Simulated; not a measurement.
# C4H6F2Si: a spread of methods and bases

Aim: run C4H6F2Si under a spread of inputs, and see what each costs and gives.

The runs use an electronic-structure code, Gaussian basis; the settings change from run to run.

**1. The geometry**

An earlier PBE0-D4 in a triple-zeta def2 set relaxation fixed the geometry.

SMILES `C=C[Si](F)(F)C=C`, 13 atoms, charge 0, spin multiplicity 1.

Atoms are counted from 1 here; the program's logs count them from 0.

Bond lengths: C1–C2 1.331 Å, C1–H8 1.086 Å, C1–H9 1.086 Å, C2–Si3 1.841 Å, C2–H10 1.089 Å, Si3–F4 1.593 Å, Si3–F5 1.593 Å, Si3–C6 1.841 Å, C6–C7 1.331 Å, C6–H11 1.089 Å, C7–H12 1.086 Å, C7–H13 1.086 Å. Angles: C2–C1–H8 121.6°, C2–C1–H9 122.1°, H8–C1–H9 116.3°, C1–C2–Si3 122.7°, C1–C2–H10 118.6°, Si3–C2–H10 118.8°, C2–Si3–F4 107.5°, C2–Si3–F5 109.8°, C2–Si3–C6 114.9°, F4–Si3–F5 107.1°, F4–Si3–C6 109.8°, F5–Si3–C6 107.5°, Si3–C6–C7 122.7°, Si3–C6–H11 118.8°, C7–C6–H11 118.6°, C6–C7–H12 121.6°, C6–C7–H13 122.1°, H12–C7–H13 116.3°.

**2. PBE0-DH/def2-SVPD**

Options: atoms shaken by 0.08 Å, relativity set to scalar.

in.yaml reads:

```yaml
crystal:
  periodic: [false, false, false]
  atoms:
    - {symbol: C, position_ang: [-0.254871, -2.595575, 0.593863]}
    - {symbol: C, position_ang: [0.332814, -1.517602, 0.022510]}
    - {symbol: Si, position_ang: [-0.640562, 0.101477, -0.407463]}
    - {symbol: F, position_ang: [-2.049919, -0.198344, 0.021317]}
    - {symbol: F, position_ang: [-0.604188, 0.251031, -1.929294]}
    - {symbol: C, position_ang: [0.197097, 1.413726, 0.490494]}
    - {symbol: C, position_ang: [0.870170, 2.540659, -0.346208]}
    - {symbol: H, position_ang: [-1.428383, -2.601629, 0.905741]}
    - {symbol: H, position_ang: [0.100559, -3.491553, 0.638931]}
    - {symbol: H, position_ang: [1.280584, -1.655780, -0.408941]}
    - {symbol: H, position_ang: [0.283835, 1.434215, 1.636268]}
    - {symbol: H, position_ang: [0.758684, 2.696207, -1.530322]}
    - {symbol: H, position_ang: [1.089679, 3.390225, 0.158821]}
basis:
  gaussian: {orbitals: def2-SVPD}
hamiltonian: {xc: {name: PBE0-DH}, pseudopotentials: {relativity: scalar}}
output: {forces: true}
```

Started as:

```console
$ dft run in.yaml --threads 4 --pin off --events-out ev --progress --plain --max-ram 11315MiB
```

The program printed, cut to the lines that bear on the results:

```text
Functional definition: PBE0-DH
  name "PBE0-DH"
  cite "Brémond & Adamo, J. Chem. Phys. 135, 024106 (2011) doi:10.1063/1.3604569"
  cite "Perdew, Burke & Ernzerhof, Phys. Rev. Lett. 77, 3865 (1996) doi:10.1103/PhysRevLett.77.3865"
[...]
1958 factors; integrals over basis functions are off by at most 9.7e-4 eV
[...]
mean field -17548.70026796 eV, -644.9028399112 hartree, gradient 2.9e-6 eV, S^2 0.000000; 0 other end points of the search recorded, 0 dependent functions left out; unrestricted orbitals would lower it
11 core orbitals not correlated: weight in the atoms' cores, before any rotation towards them, 1.000 or more for the frozen orbitals, at most 0.000 for the correlated occupied ones
reference -17548.70029432 eV, -644.9028408801 hartree; 20, 20 occupied and 167, 167 virtual orbitals, 1958 factors
second order -35.34538152 eV of doubles, -0.00000000 eV of singles
[...]
Total energy: -17553.11846701 eV, -645.0652057317 hartree
Relativity: scalar
Atom 0 at    -0.254871    -2.595575     0.593863 Å, force    -5.452430     6.401774    -0.411836 eV/Å
Atom 1 at     0.332814    -1.517602     0.022510 Å, force    -2.912143    -0.045800     0.205491 eV/Å
Atom 2 at    -0.640562     0.101477    -0.407463 Å, force     5.894675    -2.516374     2.808641 eV/Å
Atom 3 at    -2.049919    -0.198344     0.021317 Å, force    -5.090675    -0.483851     1.463224 eV/Å
Atom 4 at    -0.604188     0.251031    -1.929294 Å, force     0.022447     0.812641    -3.654498 eV/Å
Atom 5 at     0.197097     1.413726     0.490494 Å, force     3.160380     5.959717    -2.704590 eV/Å
Atom 6 at     0.870170     2.540659    -0.346208 Å, force    -5.008950    -6.556739    -0.073583 eV/Å
Atom 7 at    -1.428383    -2.601629     0.905741 Å, force     2.967725     0.430711    -0.571905 eV/Å
Atom 8 at     0.100559    -3.491553     0.638931 Å, force     2.980377    -5.781853     0.467600 eV/Å
Atom 9 at     1.280584    -1.655780    -0.408941 Å, force     1.719250    -0.152044    -0.365713 eV/Å
Atom 10 at     0.283835     1.434215     1.636268 Å, force    -0.094567     0.236595    -1.886150 eV/Å
Atom 11 at     0.758684     2.696207    -1.530322 Å, force     0.244848    -1.024743     2.890717 eV/Å
Atom 12 at     1.089679     3.390225     0.158821 Å, force     1.569061     2.719966     1.832602 eV/Å
Dipole moment:     0.223414     0.247064     0.139531 e Å
```

Wall time 16 s (4 threads of Arm Neoverse V2, shared host); peak memory 0.78 GiB.

Largest force 8.419 eV/Å, dipole 1.73 D.

**3. LC-wPBE/aug-cc-pVDZ**

Set apart from the defaults: atoms shaken by 0.03 Å, a grid of angular degree 47, finite nuclei, the search for lower states set to full.

in.yaml reads:

```yaml
crystal:
  periodic: [false, false, false]
  atoms:
    - {symbol: C, position_ang: [-0.372356, -2.554414, 0.513125]}
    - {symbol: C, position_ang: [0.270194, -1.541168, -0.028331]}
    - {symbol: Si, position_ang: [-0.580654, 0.051763, -0.422506]}
    - {symbol: F, position_ang: [-2.058623, -0.117209, 0.050159]}
    - {symbol: F, position_ang: [-0.604049, 0.393578, -1.969144]}
    - {symbol: C, position_ang: [0.217901, 1.502544, 0.442648]}
    - {symbol: C, position_ang: [0.728387, 2.534448, -0.252235]}
    - {symbol: H, position_ang: [-1.343545, -2.493002, 0.863119]}
    - {symbol: H, position_ang: [0.208647, -3.571342, 0.714184]}
    - {symbol: H, position_ang: [1.358185, -1.641814, -0.424425]}
    - {symbol: H, position_ang: [0.232662, 1.509934, 1.541408]}
    - {symbol: H, position_ang: [0.705171, 2.516726, -1.280763]}
    - {symbol: H, position_ang: [1.208597, 3.381052, 0.310480]}
basis:
  gaussian: {orbitals: aug-cc-pVDZ, final_grid: {core_spheres: 20, valence_spheres: 16, degree: 47}, nuclear_model: gaussian}
hamiltonian: {xc: {name: LC-wPBE}}
scf: {lower_state_search: full}
output: {forces: true}
```

Same command.

The program printed, cut to the lines that bear on the results:

```text
Functional definition: LC-wPBE
  name "LC-wPBE"
  cite "Vydrov & Scuseria, J. Chem. Phys. 125, 234109 (2006) doi:10.1063/1.2409292"
  cite "Heyd & Scuseria, J. Chem. Phys. 120, 7274 (2004) doi:10.1063/1.1668634"
  cite "Ernzerhof & Perdew, J. Chem. Phys. 109, 3313 (1998) doi:10.1063/1.476928"
  cite "Perdew, Burke & Ernzerhof, Phys. Rev. Lett. 77, 3865 (1996) doi:10.1103/PhysRevLett.77.3865"
  parent pbe
[...]
1999 factors; their error is unknown
1075 factors; integrals over basis functions are off by at most 6.4e-6 eV
[...]
mean field -17551.43218298 eV, -645.0032359364 hartree, gradient 4.1e-5 eV, S^2 0.000000; 0 other end points of the search recorded, 0 dependent functions left out
[...]
reference -17551.43218300 eV, -645.0032359373 hartree; 31, 31 occupied and 188, 188 virtual orbitals, 1999 factors
Total energy: -17551.43218300 eV, -645.0032359373 hartree
[...]
Atom 3 at    -2.058623    -0.117209     0.050159 Å, force    -2.890405    -0.235917     0.794762 eV/Å
Atom 4 at    -0.604049     0.393578    -1.969144 Å, force    -0.003011     0.235112    -1.883602 eV/Å
Atom 5 at     0.217901     1.502544     0.442648 Å, force    -0.246153     0.274218    -0.442889 eV/Å
Atom 6 at     0.728387     2.534448    -0.252235 Å, force     0.305541    -0.046799     3.878427 eV/Å
Atom 7 at    -1.343545    -2.493002     0.863119 Å, force    -2.286051     0.103357     0.655975 eV/Å
Atom 8 at     0.208647    -3.571342     0.714184 Å, force    -1.432458     2.111360    -0.436574 eV/Å
Atom 9 at     1.358185    -1.641814    -0.424425 Å, force    -1.801378    -0.028582     0.909782 eV/Å
Atom 10 at     0.232662     1.509934     1.541408 Å, force     0.105081     0.049419    -0.205176 eV/Å
Atom 11 at     0.705171     2.516726    -1.280763 Å, force     0.045218     0.288199    -2.629955 eV/Å
Atom 12 at     1.208597     3.381052     0.310480 Å, force    -0.437262    -0.645109    -0.837338 eV/Å
Dipole moment:     0.328603    -0.062917     0.238914 e Å
```

It took 8 s on 4 threads of Arm Neoverse V2, shared host; peak memory 0.68 GiB.

Largest force 4.786 eV/Å, dipole 1.97 D.

**4. PBE0/STO-3G**

This run has a grid of angular degree 23.

in.yaml reads:

```yaml
crystal:
  periodic: [false, false, false]
  atoms:
    - {symbol: C, position_ang: [-0.318370, -2.570346, 0.530646]}
    - {symbol: C, position_ang: [0.279321, -1.555701, -0.089629]}
    - {symbol: Si, position_ang: [-0.559813, 0.053449, -0.397181]}
    - {symbol: F, position_ang: [-2.073734, -0.098774, 0.074544]}
    - {symbol: F, position_ang: [-0.584087, 0.359425, -1.960330]}
    - {symbol: C, position_ang: [0.210807, 1.501741, 0.437512]}
    - {symbol: C, position_ang: [0.734478, 2.523685, -0.235452]}
    - {symbol: H, position_ang: [-1.347377, -2.502191, 0.870799]}
    - {symbol: H, position_ang: [0.190214, -3.511078, 0.721589]}
    - {symbol: H, position_ang: [1.313462, -1.676740, -0.407868]}
    - {symbol: H, position_ang: [0.260609, 1.514597, 1.525042]}
    - {symbol: H, position_ang: [0.713830, 2.560337, -1.320547]}
    - {symbol: H, position_ang: [1.201160, 3.366996, 0.265673]}
basis:
  gaussian: {orbitals: STO-3G, final_grid: {core_spheres: 8, valence_spheres: 7, degree: 23}}
hamiltonian: {xc: {name: PBE0}}
output: {forces: true}
```

The command is unchanged.

The program printed, cut to the lines that bear on the results:

```text
Functional definition: PBE0
  name "PBE0"
  cite "Adamo & Barone, J. Chem. Phys. 110, 6158 (1999) doi:10.1063/1.478522"
  cite "Perdew, Burke & Ernzerhof, Phys. Rev. Lett. 77, 3865 (1996) doi:10.1103/PhysRevLett.77.3865"
  parent pbe
[...]
601 factors; integrals over basis functions are off by at most 4.3e-5 eV
[...]
mean field -17322.88786502 eV, -636.6043871645 hartree, gradient 8.7e-6 eV, S^2 0.000000; 0 other end points of the search recorded, 0 dependent functions left out
[...]
reference -17322.88788007 eV, -636.6043877173 hartree; 31, 31 occupied and 14, 14 virtual orbitals, 601 factors
Total energy: -17322.88788007 eV, -636.6043877173 hartree
Atom 0 at    -0.318370    -2.570346     0.530646 Å, force     0.347944     0.371035    -0.304981 eV/Å
Atom 1 at     0.279321    -1.555701    -0.089629 Å, force     0.106072    -0.239516     0.312345 eV/Å
[...]
Atom 3 at    -2.073734    -0.098774     0.074544 Å, force    -1.518749    -0.145362     0.475579 eV/Å
Atom 4 at    -0.584087     0.359425    -1.960330 Å, force    -0.023045     0.299367    -1.569707 eV/Å
Atom 5 at     0.210807     1.501741     0.437512 Å, force     0.358733     0.193137     0.017075 eV/Å
Atom 6 at     0.734478     2.523685    -0.235452 Å, force    -0.223458    -0.383300     0.393635 eV/Å
Atom 7 at    -1.347377    -2.502191     0.870799 Å, force    -0.426456    -0.022787     0.180875 eV/Å
Atom 8 at     0.190214    -3.511078     0.721589 Å, force     0.095303    -0.399292     0.096006 eV/Å
Atom 9 at     1.313462    -1.676740    -0.407868 Å, force     0.278616    -0.088569    -0.073193 eV/Å
Atom 10 at     0.260609     1.514597     1.525042 Å, force     0.032565     0.057303     0.294179 eV/Å
Atom 11 at     0.713830     2.560337    -1.320547 Å, force     0.035680     0.061734    -0.458351 eV/Å
Atom 12 at     1.201160     3.366996     0.265673 Å, force     0.173513     0.372412     0.094649 eV/Å
Dipole moment:     0.158653    -0.015871     0.112571 e Å
```

It took 0.5 s on 4 threads of Arm Neoverse V2, shared host.

Largest force 1.598 eV/Å, dipole 0.94 D.

**5. B3LYP5/ANO-RCC-VTZP**

Options: multiplicity 3, high accuracy.

Changes to in.yaml since step 4:

```diff
@@ -17,4 +17,6 @@
 basis:
-  gaussian: {orbitals: STO-3G, final_grid: {core_spheres: 8, valence_spheres: 7, degree: 23}}
-hamiltonian: {xc: {name: PBE0}}
+  gaussian: {orbitals: ANO-RCC-VTZP}
+magnetization: {spin_polarized: true, initial_magnetization: 2}
+hamiltonian: {xc: {name: B3LYP5}}
+accuracy: high
 output: {forces: true}
```

Same command.

The program printed, cut to the lines that bear on the results:

```text
Functional definition: B3LYP5
  name "B3LYP5"
  cite "Stephens, Devlin, Chabalowski & Frisch, J. Phys. Chem. 98, 11623 (1994) doi:10.1021/j100096a001"
  cite "Becke, Phys. Rev. A 38, 3098 (1988) doi:10.1103/PhysRevA.38.3098"
  cite "Lee, Yang & Parr, Phys. Rev. B 37, 785 (1988) doi:10.1103/PhysRevB.37.785"
  cite "Vosko, Wilk & Nusair, Can. J. Phys. 58, 1200 (1980) doi:10.1139/p80-159"
[...]
5711 factors; integrals over basis functions are off by at most 3.8e-9 eV
[...]
mean field -17577.95998081 eV, -645.9781145257 hartree, gradient 2.7e-8 eV, S^2 2.006440; 0 other end points of the search recorded, 0 dependent functions left out
[...]
reference -17577.96003679 eV, -645.9781165827 hartree; 32, 30 occupied and 266, 268 virtual orbitals, 5711 factors
Total energy: -17577.96003679 eV, -645.9781165827 hartree
Relativity: scalar
[...]
Atom 3 at    -2.073734    -0.098774     0.074544 Å, force    -0.458955    -0.119916     0.176750 eV/Å
Atom 4 at    -0.584087     0.359425    -1.960330 Å, force    -0.051602     0.188142    -0.550144 eV/Å
Atom 5 at     0.210807     1.501741     0.437512 Å, force    -0.113847    -0.038246     0.173005 eV/Å
Atom 6 at     0.734478     2.523685    -0.235452 Å, force     0.147690     0.220213    -0.133415 eV/Å
Atom 7 at    -1.347377    -2.502191     0.870799 Å, force     0.164452    -0.152668    -0.007024 eV/Å
Atom 8 at     0.190214    -3.511078     0.721589 Å, force    -0.189857     0.083129     0.025937 eV/Å
Atom 9 at     1.313462    -1.676740    -0.407868 Å, force    -0.119470     0.170179    -0.032823 eV/Å
Atom 10 at     0.260609     1.514597     1.525042 Å, force    -0.020850     0.004039    -0.075504 eV/Å
Atom 11 at     0.713830     2.560337    -1.320547 Å, force     0.010332     0.029356     0.093331 eV/Å
Atom 12 at     1.201160     3.366996     0.265673 Å, force    -0.013903    -0.057601    -0.045323 eV/Å
Dipole moment:     0.416034    -0.074023     0.263251 e Å
```

Wall time 6.3 min (4 threads of Arm Neoverse V2, shared host); peak memory 4.3 GiB.

Largest force 9.668 eV/Å, dipole 2.39 D, ⟨S²⟩ 2.006.

[end of part 1 of 2]
